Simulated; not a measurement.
# CH₃Ga+ (quartet): correlated methods under varied settings, part 2 of 2

Gaussian basis; the settings change from run to run.

### Step 7. CCSDT(Q)/STO-3G

The input, in.yaml:

```yaml
crystal:
  periodic: [false, false, false]
  atoms:
    - {symbol: C, position_ang: [0.000000, -0.088918, 1.623428]}
    - {symbol: Ga, position_ang: [0.000000, 0.009148, -0.287682]}
    - {symbol: H, position_ang: [0.000000, 0.334283, 2.622499]}
    - {symbol: H, position_ang: [0.000000, 1.420032, -0.970828]}
    - {symbol: H, position_ang: [0.000000, -1.327540, -1.096565]}
basis:
  gaussian: {orbitals: STO-3G}
total_charge: 1
magnetization: {spin_polarized: true, initial_magnetization: 3}
hamiltonian: {xc: {name: B3LYP}}
correlation: {method: ccsdt_q, electrons: valence}
scf: {lower_state_search: light}
```

Started as:

```console
$ dft run in.yaml --threads 1 --pin off --events-out ev --progress --plain --max-ram 2393MiB
```

The log of the run:

```text
Functional definition: B3LYP
  name "B3LYP"
  cite "Stephens, Devlin, Chabalowski & Frisch, J. Phys. Chem. 98, 11623 (1994) doi:10.1021/j100096a001"
  cite "Becke, Phys. Rev. A 38, 3098 (1988) doi:10.1103/PhysRevA.38.3098"
  cite "Lee, Yang & Parr, Phys. Rev. B 37, 785 (1988) doi:10.1103/PhysRevB.37.785"
  cite "Vosko, Wilk & Nusair, Can. J. Phys. 58, 1200 (1980) doi:10.1139/p80-159"
  parameter a0 = 0.2
  parameter ax = 0.72
  parameter ac = 0.81
  exchange = (1 - a0 - ax)*slater_x + ax*b88_x + a0*exact_x
  correlation = (1 - ac)*vwn_rpa_c + ac*lyp_c
361 factors; integrals over basis functions are off by at most 3.6e-8 eV
mean field evaluation 1: about -51898.8741 eV, gradient 3.7e2 eV
mean field evaluation 2: about -51898.8838 eV, gradient 3.7e2 eV
mean field evaluation 4: about -51639.6500 eV, gradient 2.4e2 eV
mean field evaluation 8: about -52616.4947 eV, gradient 5.1e1 eV
mean field evaluation 16: about -52823.6997 eV, gradient 4.7e0 eV
mean field evaluation 32: about -51898.8741 eV, gradient 3.7e2 eV
mean field evaluation 64: about -52824.2496 eV, gradient 4.8e-1 eV
mean field evaluation 96: about -52554.2067 eV, gradient 2.0e2 eV
mean field evaluation 128: about -52649.1885 eV, gradient 1.8e2 eV
mean field evaluation 160: about -52823.0262 eV, gradient 1.1e1 eV
mean field -52824.25026946 eV, -1941.2553918398 hartree, gradient 3.7e-7 eV, S^2 3.755612; 10 other end points of the search recorded, 0 dependent functions left out
10 core orbitals not correlated: weight in the atoms' cores, before any rotation towards them, 0.999 or more for the frozen orbitals, at most 0.001 for the correlated occupied ones
reference -52783.05125389 eV, -1939.7413559432 hartree; 11, 8 occupied and 5, 8 virtual orbitals, 361 factors
second order -2.09392207 eV of doubles, -0.65599645 eV of singles
cycle   1  -3.30443048 eV  change   -5.4e-1 eV  update   9.3e-2
cycle   2  -3.76110508 eV  change   -4.6e-1 eV  update   4.9e-2
cycle   3  -3.85561629 eV  change   -9.5e-2 eV  update   2.3e-2
cycle   4  -3.86519155 eV  change   -9.6e-3 eV  update   9.7e-3
cycle   5  -3.86763603 eV  change   -2.4e-3 eV  update   5.5e-3
cycle   6  -3.86770897 eV  change   -7.3e-5 eV  update   2.8e-3
cycle   7  -3.86621342 eV  change    1.5e-3 eV  update   1.8e-3
cycle   8  -3.86539225 eV  change    8.2e-4 eV  update   1.1e-3
cycle   9  -3.86613793 eV  change   -7.5e-4 eV  update   8.3e-4
cycle  10  -3.86627436 eV  change   -1.4e-4 eV  update   6.4e-4
cycle  11  -3.86627862 eV  change   -4.3e-6 eV  update   5.6e-4
cycle  12  -3.86630128 eV  change   -2.3e-5 eV  update   5.3e-4
cycle  13  -3.86622428 eV  change    7.7e-5 eV  update   4.8e-4
cycle  14  -3.86631936 eV  change   -9.5e-5 eV  update   4.5e-4
cycle  15  -3.86665051 eV  change   -3.3e-4 eV  update   4.4e-4
cycle  16  -3.86684990 eV  change   -2.0e-4 eV  update   4.2e-4
cycle  17  -3.86686786 eV  change   -1.8e-5 eV  update   4.1e-4
cycle  18  -3.86675893 eV  change    1.1e-4 eV  update   3.9e-4
cycle  19  -3.86663992 eV  change    1.2e-4 eV  update   3.5e-4
cycle  20  -3.86668640 eV  change   -4.6e-5 eV  update   3.3e-4
cycle  21  -3.86693075 eV  change   -2.4e-4 eV  update   2.8e-4
cycle  22  -3.86708430 eV  change   -1.5e-4 eV  update   2.4e-4
cycle  23  -3.86711951 eV  change   -3.5e-5 eV  update   2.2e-4
cycle  24  -3.86716876 eV  change   -4.9e-5 eV  update   2.0e-4
cycle  25  -3.86710895 eV  change    6.0e-5 eV  update   2.0e-4
cycle  26  -3.86710624 eV  change    2.7e-6 eV  update   1.9e-4
cycle  27  -3.86715895 eV  change   -5.3e-5 eV  update   1.8e-4
cycle  28  -3.86717659 eV  change   -1.8e-5 eV  update   1.8e-4
cycle  29  -3.86718212 eV  change   -5.5e-6 eV  update   1.7e-4
cycle  30  -3.86719121 eV  change   -9.1e-6 eV  update   1.7e-4
cycle  31  -3.86719175 eV  change   -5.4e-7 eV  update   1.7e-4
cycle  32  -3.86719891 eV  change   -7.2e-6 eV  update   1.7e-4
cycle  33  -3.86725170 eV  change   -5.3e-5 eV  update   1.7e-4
cycle  34  -3.86724659 eV  change    5.1e-6 eV  update   1.6e-4
cycle  35  -3.86726519 eV  change   -1.9e-5 eV  update   1.6e-4
cycle  36  -3.86730080 eV  change   -3.6e-5 eV  update   1.5e-4
cycle  37  -3.86730548 eV  change   -4.7e-6 eV  update   1.4e-4
cycle  38  -3.86735879 eV  change   -5.3e-5 eV  update   1.3e-4
cycle  39  -3.86739879 eV  change   -4.0e-5 eV  update   1.2e-4
cycle  40  -3.86742157 eV  change   -2.3e-5 eV  update   1.2e-4
cycle  41  -3.86743032 eV  change   -8.8e-6 eV  update   1.2e-4
cycle  42  -3.86744299 eV  change   -1.3e-5 eV  update   1.1e-4
cycle  43  -3.86744564 eV  change   -2.6e-6 eV  update   1.0e-4
cycle  44  -3.86747003 eV  change   -2.4e-5 eV  update   1.0e-4
cycle  45  -3.86750750 eV  change   -3.7e-5 eV  update   9.5e-5
cycle  46  -3.86751324 eV  change   -5.7e-6 eV  update   8.6e-5
cycle  47  -3.86755848 eV  change   -4.5e-5 eV  update   8.5e-5
cycle  48  -3.86758031 eV  change   -2.2e-5 eV  update   7.9e-5
cycle  49  -3.86758694 eV  change   -6.6e-6 eV  update   8.3e-5
cycle  50  -3.86762248 eV  change   -3.6e-5 eV  update   6.0e-5
cycle  51  -3.86764687 eV  change   -2.4e-5 eV  update   5.2e-5
cycle  52  -3.86766842 eV  change   -2.2e-5 eV  update   4.2e-5
cycle  53  -3.86768018 eV  change   -1.2e-5 eV  update   4.3e-5
cycle  54  -3.86768267 eV  change   -2.5e-6 eV  update   3.3e-5
cycle  55  -3.86767979 eV  change    2.9e-6 eV  update   3.1e-5
cycle  56  -3.86768272 eV  change   -2.9e-6 eV  update   2.8e-5
cycle  57  -3.86768118 eV  change    1.5e-6 eV  update   2.7e-5
cycle  58  -3.86768081 eV  change    3.7e-7 eV  update   2.7e-5
cycle  59  -3.86768624 eV  change   -5.4e-6 eV  update   2.6e-5
cycle  60  -3.86768756 eV  change   -1.3e-6 eV  update   2.5e-5
cycle  61  -3.86768998 eV  change   -2.4e-6 eV  update   2.4e-5
cycle  62  -3.86769264 eV  change   -2.7e-6 eV  update   2.4e-5
cycle  63  -3.86769376 eV  change   -1.1e-6 eV  update   2.5e-5
cycle  64  -3.86769675 eV  change   -3.0e-6 eV  update   2.2e-5
cycle  65  -3.86770300 eV  change   -6.3e-6 eV  update   2.2e-5
cycle  66  -3.86771095 eV  change   -7.9e-6 eV  update   2.1e-5
cycle  67  -3.86771960 eV  change   -8.7e-6 eV  update   2.0e-5
cycle  68  -3.86772944 eV  change   -9.8e-6 eV  update   1.7e-5
cycle  69  -3.86773230 eV  change   -2.9e-6 eV  update   1.4e-5
cycle  70  -3.86773374 eV  change   -1.4e-6 eV  update   1.2e-5
cycle  71  -3.86773658 eV  change   -2.8e-6 eV  update   1.2e-5
cycle  72  -3.86773784 eV  change   -1.3e-6 eV  update   1.0e-5
cycle  73  -3.86774044 eV  change   -2.6e-6 eV  update   8.7e-6
cycle  74  -3.86774248 eV  change   -2.0e-6 eV  update   7.0e-6
cycle  75  -3.86774353 eV  change   -1.0e-6 eV  update   6.7e-6
cycle  76  -3.86774365 eV  change   -1.2e-7 eV  update   6.2e-6
cycle  77  -3.86774364 eV  change    6.3e-9 eV  update   5.6e-6
cycle  78  -3.86774445 eV  change   -8.1e-7 eV  update   4.9e-6
cycle  79  -3.86774519 eV  change   -7.3e-7 eV  update   4.9e-6
cycle  80  -3.86774648 eV  change   -1.3e-6 eV  update   4.8e-6
cycle  81  -3.86774735 eV  change   -8.7e-7 eV  update   4.3e-6
cycle  82  -3.86774746 eV  change   -1.0e-7 eV  update   4.0e-6
cycle  83  -3.86774797 eV  change   -5.1e-7 eV  update   4.0e-6
cycle  84  -3.86774795 eV  change    1.9e-8 eV  update   3.8e-6
cycle  85  -3.86774881 eV  change   -8.6e-7 eV  update   4.0e-6
cycle  86  -3.86774997 eV  change   -1.2e-6 eV  update   3.2e-6
cycle  87  -3.86775131 eV  change   -1.3e-6 eV  update   3.2e-6
cycle  88  -3.86775161 eV  change   -3.0e-7 eV  update   2.9e-6
cycle  89  -3.86775200 eV  change   -3.9e-7 eV  update   2.8e-6
cycle  90  -3.86775259 eV  change   -5.9e-7 eV  update   2.6e-6
cycle  91  -3.86775284 eV  change   -2.4e-7 eV  update   2.3e-6
cycle  92  -3.86775375 eV  change   -9.1e-7 eV  update   2.1e-6
cycle  93  -3.86775393 eV  change   -1.8e-7 eV  update   2.0e-6
cycle  94  -3.86775417 eV  change   -2.4e-7 eV  update   1.9e-6
cycle  95  -3.86775438 eV  change   -2.1e-7 eV  update   1.9e-6
cycle  96  -3.86775444 eV  change   -6.1e-8 eV  update   1.7e-6
cycle  97  -3.86775472 eV  change   -2.8e-7 eV  update   1.7e-6
cycle  98  -3.86775499 eV  change   -2.7e-7 eV  update   1.6e-6
cycle  99  -3.86775536 eV  change   -3.7e-7 eV  update   1.6e-6
cycle 100  -3.86775538 eV  change   -1.6e-8 eV  update   1.5e-6
cycle 101  -3.86775554 eV  change   -1.6e-7 eV  update   1.5e-6
cycle 102  -3.86775554 eV  change   -4.9e-9 eV  update   1.4e-6
cycle 103  -3.86775585 eV  change   -3.1e-7 eV  update   1.4e-6
cycle 104  -3.86775639 eV  change   -5.4e-7 eV  update   1.4e-6
cycle 105  -3.86775690 eV  change   -5.1e-7 eV  update   1.3e-6
cycle   1  -3.86775698 eV  update   1.1e-6
cycle   2  -3.86775695 eV  change    3.3e-8 eV  update   1.0e-6
cycle   3  -3.86775658 eV  change    3.7e-7 eV  update   1.0e-6
cycle   4  -3.86775659 eV  change   -1.2e-8 eV  update   8.9e-7
cycle   5  -3.86775685 eV  change   -2.6e-7 eV  update   8.6e-7
cycle   6  -3.86775687 eV  change   -2.5e-8 eV  update   8.3e-7
cycle   7  -3.86775689 eV  change   -1.6e-8 eV  update   8.2e-7
cycle   8  -3.86775683 eV  change    6.2e-8 eV  update   8.0e-7
cycle   9  -3.86775694 eV  change   -1.2e-7 eV  update   7.8e-7
cycle  10  -3.86775711 eV  change   -1.7e-7 eV  update   7.7e-7
cycle  11  -3.86775712 eV  change   -1.4e-8 eV  update   7.4e-7
perturbative correction -0.00252865 eV, -0.0000929262 hartree
Total energy: -52786.92153966 eV, -1939.8835863221 hartree
```

It took 13 s on 1 thread of Intel Xeon 6975P-C, shared host; peak memory 0.3 GiB.

From the report: ⟨S²⟩ of the determinant 3.756 (pure quartet: 3.75); correlation -3.8703 eV; T1 0.055; largest double amplitude 0.05. The orbitals are Kohn-Sham ones, so correlation energy and T1 don't compare with those on Hartree-Fock orbitals.

### Step 8. All runs side by side

```
                                                       level         correlated  functions  energy (eV)   time
NEVPT2(3,4)/cc-pVDZ (mean of several states, relativity set)  outside noble gas         56  -53806.4210  1.7 s
                                               CISDTQ/STO-3G  outside noble gas         26  -52786.0520  2.2 s
                  BCCD on ROHF/6-31G (beside a point charge)            valence         44  -53393.8784    6 s
                                  BCCD(T) on ROHF/def2-mTZVP  outside noble gas         64  -53403.1795   12 s
                           CCSD(T)/6-31G* (on PBE0 orbitals)            valence         56  -53399.7621   12 s
                         CCSDT(Q)/STO-3G (on B3LYP orbitals)            valence         26  -52786.9215   13 s
```

### Step 9. What came out

The summary covers parts 1 to 2.

```
quantity                                                                value
    runs                                                                    6
quickest  NEVPT2(3,4)/cc-pVDZ (mean of several states, relativity set), 1.7 s
 slowest                            CCSDT(Q)/STO-3G (on B3LYP orbitals), 13 s
```

Total energies in different bases, with other cores or another treatment of relativity can't be set against each other. «valence» and «outside noble gas» are the program's key words; the logs give how many orbitals each freezes, and for Ga to Kr the 3d shell needn't follow the word's plain sense. CCSDT(Q)/STO-3G (on B3LYP orbitals) took 8 times as long as NEVPT2(3,4)/cc-pVDZ (mean of several states, relativity set); the jobs differ in more than the method.
